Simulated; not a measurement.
# CsCo2S2: magnetic states

The task, for CsCo2S2: see how the held total moment moves the results.

Computed with an electronic-structure code (DFT PBE, scalar-relativistic, plane waves, PAW, unless a step's input says otherwise).

3 further runs of the same task are left out: 3 that didn't finish.

**1. Starting point**

The structure is tetragonal, space group I4/mmm (No. 139). The conventional cell has a = 3.766 Å, b = 3.766 Å, c = 14.736 Å, α = 90.00°, β = 90.00°, γ = 90.00°. Cs (site symmetry 4/mmm) is surrounded by 8 S at 3.52 Å and 4 Cs at 3.77 Å. Co (site symmetry -4m2) is surrounded by 4 S at 2.33 Å and 4 Co at 2.66 Å. S (site symmetry 4mm) has 4 Co at 2.33 Å as nearest neighbours.

Coordinates:

```
CELL_PARAMETERS angstrom
-1.88287 1.88287 7.36798
1.88287 -1.88287 7.36798
1.88287 1.88287 -7.36798
ATOMIC_POSITIONS crystal
Cs 0.00000 0.00000 0.00000
Co 0.75000 0.25000 0.50000
Co 0.25000 0.75000 0.50000
S 0.34346 0.34346 0.00000
S 0.65654 0.65654 0.00000
```

The structure comes from the Materials Project (structure only); it is used as listed.

**2. The base run, which the others are set against**

File input.yaml:

```yaml
crystal:
  lattice:
    - [-1.8828744169, 1.8828744169, 7.3679823792]
    - [1.8828744169, -1.8828744169, 7.3679823792]
    - [1.8828744169, 1.8828744169, -7.3679823792]
  atoms:
    - { symbol: Cs, position: [0.0, 0.0, 0.0] }
    - { symbol: Co, position: [0.75, 0.25, 0.5], spin: 2.02 }
    - { symbol: Co, position: [0.25, 0.75, 0.5], spin: 2.02 }
    - { symbol: S, position: [0.34345614, 0.34345614, 0.0], spin: 0.16 }
    - { symbol: S, position: [0.65654386, 0.65654386, 0.0], spin: 0.16 }
basis:
  ecutwfc: 420
kpoints:
  mp_grid: { grid: [14, 14, 14] }
hamiltonian:
  xc: pbe
scf:
  occupations: { method: gaussian, width: 0.1 }
output:
  forces: true
  stress: true
  eigenvalues: true
  populations: true
magnetization:
  spin_polarized: true
```

It was run beforehand and gave: -3545.9878 eV/atom at zero smearing, pressure -2.04 GPa, largest force 0.763 eV/Å, no gap on the mesh, site moments Co +1.80 (×2), S +0.14 (×2) μB, in 14 SCF cycles and 3.1 min.

**3. Held total moment: 7 μB**

File input.yaml:

```yaml
crystal:
  lattice:
    - [-1.8828744169, 1.8828744169, 7.3679823792]
    - [1.8828744169, -1.8828744169, 7.3679823792]
    - [1.8828744169, 1.8828744169, -7.3679823792]
  atoms:
    - { symbol: Cs, position: [0.0, 0.0, 0.0] }
    - { symbol: Co, position: [0.75, 0.25, 0.5] }
    - { symbol: Co, position: [0.25, 0.75, 0.5] }
    - { symbol: S, position: [0.34345614, 0.34345614, 0.0] }
    - { symbol: S, position: [0.65654386, 0.65654386, 0.0] }
basis:
  ecutwfc: 420
kpoints:
  mp_grid: { grid: [14, 14, 14] }
hamiltonian:
  xc: pbe
scf:
  occupations: { method: gaussian, width: 0.1 }
  lower_state_search: "off"
output:
  forces: true
  stress: true
  eigenvalues: true
magnetization:
  spin_polarized: true
  initial_magnetization: 7.0
  spin_locking: { lock_magnetization: hard }
```

Command:

```console
$ dft run input.yaml --threads 1 --pin off --max-ram 2560MiB --backend cpu --events-out ev --progress --plain --runs-dir out
```

Standard output, shortened:

```text
Warning: output.stress: scf.convergence.dr2_threshold = 1e-7 eV (the SCF's general default) is looser than the 5e-10 eV advised for a printed stress (1e-10 eV for each atom of the cell: 5). What an SCF threshold leaves in a stress goes as its square root, and in the free energy as the [...]
Warning: RAYON_NUM_THREADS=1 ignored (pool sized by the plan → 1); use --threads N
[...]
Pseudopotentials: kind: paw
Pseudopotential: Cs, paw, valence charge 9, recommended cutoff 420 eV (normal), Cs.paw
Pseudopotential: Co, paw, valence charge 17, recommended cutoff 420 eV (normal), Co.paw
Pseudopotential: S, paw, valence charge 6, recommended cutoff 420 eV (normal), S.paw
Functional definition: PBE
[...]
Crystal: 5 atoms, lattice volume = 104.484 Å³
Basis set: ecut = 420 eV, 2005 PW (Γ), FFT grids on a1+a3, a2+a3, a3, exchange–correlation on 54×54×108 points (8 copies of the dense FFT grid, shifted against one another)
Bands: 38, of which v1, the nominal top of the filled ones, is band 28 counted from 1 (27 counted from 0)
Symmetry: 16 space group operations
Space group: I4/mmm (ITA 139), of the structure as read, at distance tolerance 4.7e-5 Å
Magnetic group: BNS 139.531 (UNI 1191), of the structure as read, at distance tolerance 4.7e-5 Å
k-points: 244 of 2744
[...]
Starting moments: Σ|m| = 7 μB on 5 of 5 sites
[...]
SCF iter   1: F=—  HF=-17726.914732 eV  |F-HF|=—  |Δ(HF+E_count)|=         —  Δρ=8.03e-2 (↑7.90e-2 ↓8.03e-2)  dr2=8.33e0  dr2_m=5.71e0  M=7.000 μB ∫|m|=7.001 μB  β_m=0.30  ethr=3.10e-3  ⟨swp⟩=7.5  Hψ=82141  notcnv=0
[...]
SCF converged after 16 iterations
Stability checked in part: among states of this total moment the steps that led to this state did not find it unstable. No probe was made; neither looks for a lower state of another moment (fixed_total_moment; see scf.lower_state_search)
an eigenvalue changed by more than its tolerance at an iteration that met the thresholds in force, so the SCF went on 2 times, its first undamped step at iteration 14: the last check found none over its tolerance
Magnetization: 7.0000 μB (31.0000 up, 24.0000 down)
Absolute magnetization: 7.0028 μB (∫|ρ↑−ρ↓|, with the PAW one-centre terms)
Spin contamination: 0.0240 ħ² per cell (⟨S²⟩ above its minimum at these occupations)
Per-site moments (μB) at R_I (Å): [(0.17864817487305915, 1.453257628201593), (2.443741162689042, 0.9622665154238279), (2.443741162689041, 0.9622665154238279), (0.39522639251039265, 0.9622665154238279), (0.39522639251039265, 0.962266515423828)]
Free energy (F): -17726.105317 eV
[...]
E sigma→0 (E₀):  -17726.093067 eV
Entropy (-TS):   -0.024501 eV (-4.900 meV/atom)
Fermi energy:    10.403799 (↑ 12.723963, ↓ 8.083635) eV
[...]
--- Forces (eV/Å), atoms counted from 1 ---
  atom   1  Cs     0.00000000    -0.00000000    -0.00000000
  atom   2  Co    -0.00000000     0.00000000     0.00000000
  atom   3  Co     0.00000000     0.00000000     0.00000000
  atom   4  S      0.00000000     0.00000000     0.70408800
  atom   5  S      0.00000000     0.00000000    -0.70408800
[...]
--- Stress (GPa, compression-positive) ---
        5.527484       0.000000      -0.000000
        0.000000       5.527484       0.000000
       -0.000000       0.000000       7.537632
  P = ⅓ Tr σ = 6.1975 GPa (61.975 kbar)
--- Band table (eV; the first three rows and the last of 488) ---
[...]
```

Wall time 3.7 min (1 thread of Arm Neoverse V1, shared host); peak memory 1.3 GiB.

Result: -3545.2186 eV/atom at zero smearing, pressure 6.20 GPa, largest force 0.704 eV/Å and no gap on the mesh. Site moments in spheres: Cs +0.18, Co +2.44 (×2), S +0.40 (×2) μB; cell moment 7.00 μB.

**4. Held total moment: 8 μB**

input.yaml, as its differences from that of step 3:

```diff
@@ -26,3 +26,3 @@
   spin_polarized: true
-  initial_magnetization: 7.0
+  initial_magnetization: 8.0
   spin_locking: { lock_magnetization: hard }
```

Command:

```console
$ dft run input.yaml --threads 1 --pin off --max-ram 2560MiB --backend cpu --events-out ev --progress --plain --runs-dir out
```

Standard output, shortened:

```text
Warning: output.stress: scf.convergence.dr2_threshold = 1e-7 eV (the SCF's general default) is looser than the 5e-10 eV advised for a printed stress (1e-10 eV for each atom of the cell: 5). What an SCF threshold leaves in a stress goes as its square root, and in the free energy as the [...]
Warning: RAYON_NUM_THREADS=1 ignored (pool sized by the plan → 1); use --threads N
[...]
[... 5 set-up lines as earlier in the session ...]
[...]
Crystal: 5 atoms, lattice volume = 104.484 Å³
Basis set: ecut = 420 eV, 2005 PW (Γ), FFT grids on a1+a3, a2+a3, a3, exchange–correlation on 54×54×108 points (8 copies of the dense FFT grid, shifted against one another)
Bands: 38, of which v1, the nominal top of the filled ones, is band 28 counted from 1 (27 counted from 0)
[...]
Magnetization: 8.0000 μB (31.5000 up, 23.5000 down)
Absolute magnetization: 8.0002 μB (∫|ρ↑−ρ↓|, with the PAW one-centre terms)
Spin contamination: 0.0188 ħ² per cell (⟨S²⟩ above its minimum at these occupations)
Per-site moments (μB) at R_I (Å): [(0.21724590545008218, 1.453257628201593), (2.610849540432353, 0.9622665154238279), (2.610849540432353, 0.9622665154238279), (0.5017413481347434, 0.9622665154238279), (0.5017413481347434, 0.962266515423828)]
Free energy (F): -17723.643159 eV
[...]
E sigma→0 (E₀):  -17723.624316 eV
Entropy (-TS):   -0.037687 eV (-7.537 meV/atom)
Fermi energy:    10.217255 (↑ 12.807286, ↓ 7.627224) eV
[...]
--- Forces (eV/Å), atoms counted from 1 ---
  atom   1  Cs     0.00000000     0.00000000     0.00000000
  atom   2  Co    -0.00000000     0.00000000     0.00000000
  atom   3  Co    -0.00000000    -0.00000000     0.00000000
  atom   4  S      0.00000000    -0.00000000     1.22686573
  atom   5  S      0.00000000     0.00000000    -1.22686573
[...]
--- Stress (GPa, compression-positive) ---
        8.924696      -0.000000       0.000000
       -0.000000       8.924696      -0.000000
        0.000000       0.000000      10.007678
  P = ⅓ Tr σ = 9.2857 GPa (92.857 kbar)
--- Band table (eV; the first three rows and the last of 488) ---
[...]
```

It took 2.5 min on 1 thread of Arm Neoverse V1, shared host; peak memory 1.3 GiB.

This run gives -3544.7249 eV/atom at zero smearing, pressure 9.29 GPa, largest force 1.227 eV/Å and no gap on the mesh. Site moments in spheres: Cs +0.22, Co +2.61 (×2), S +0.50 (×2) μB; cell moment 8.00 μB.

**5. What came out**

```
               quantity                                                                                   value
held total moment: 7 μB  pressure 6.2 GPa, no gap on the mesh, moments Cs +0.18, Co +2.44 (×2), S +0.40 (×2) μB
held total moment: 8 μB  pressure 9.3 GPa, no gap on the mesh, moments Cs +0.22, Co +2.61 (×2), S +0.50 (×2) μB
```

What this shows: The listed cell is far from this method's equilibrium (-2.0 GPa, forces up to 0.76 eV/Å), so its values are not those of the relaxed crystal.
